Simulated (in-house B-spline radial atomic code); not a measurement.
# Ra⁸⁺: ionisation energy by several methods

The task here is to estimate one member of a computed series from the others.

Method: Dirac-Coulomb, several functionals; spherical all-electron atom at the radial basis limit. Code: in-house B-spline radial atomic code version 1.

### The system

```
element       : radium (Z = 88)
charge        : +8
electrons     : 80
configuration : [Xe] 4f14 5d10 6s2
nucleus       : Fermi, rms radius 5.721 fm
```

Outer shells as boxes (Hund's rule):

[Xe] 4f14 5d10 6s2
```
[Xe] core
4f [↑↓][↑↓][↑↓][↑↓][↑↓][↑↓][↑↓]
5d [↑↓][↑↓][↑↓][↑↓][↑↓]
6s [↑↓]
```

The first run:

The run's settings:

```ini
Z = 88
electrons = 80.0
configuration = [Xe] 4f14 5d10 6s2
hamiltonian = dirac
method = pbe,pbe
spin_polarised = False
nucleus = fermi
rms_radius = 5.7211
mass_number = 226
atomic_mass = 226.025408186
speed_of_light = 137.035999084
```

Among the steps run: PBE, a GGA; PBEsol, a GGA; RPBE, a GGA; BP86, a GGA; exchange-only LDA; AM05, a GGA.

One table of the session follows, with a row left open; its other results are not shown here.

```
           method  ΔSCF (eV)  with Breit, QED, recoil (eV)
exchange-only LDA     127.12                        126.91
              PBE     128.12                        127.91
           PBEsol     128.20                        127.98
             RPBE     127.88                        127.66
             BP86          ?                             ?
             AM05     128.22                        128.01
```

Q: Estimate the row for BP86 from the others.

The run gave: ΔSCF (eV): 128.26; with Breit, QED, recoil (eV): 128.05. In the column «ΔSCF (eV)» it is the highest.

**Reading.** The tabulated ionisation energy is 124 ± 2.2 eV (tabulated theoretical; NIST Atomic Spectra Database). exchange-only LDA comes nearest (+2.91 eV) and BP86 is farthest (+4.05 eV, 3.3 %). All methods miss on the same side by much the same amount, which points to something that they share. PBE is off by +3.91 eV. Open shells are averaged (over orientations, and over spins where the run is restricted), while tables refer to the lowest levels. For the semilocal functionals minus the highest level recovers only 94 % of their own ΔSCF value, a mark of self-interaction.

Members of this set that are not shown: 8 used exact exchange with fractional occupations of an open shell, which is unsound here.

Timing: 6 timed runs behind this took 2.2 to 2.4 s of wall time each (median 2.3 s), on one thread (processor not recorded).
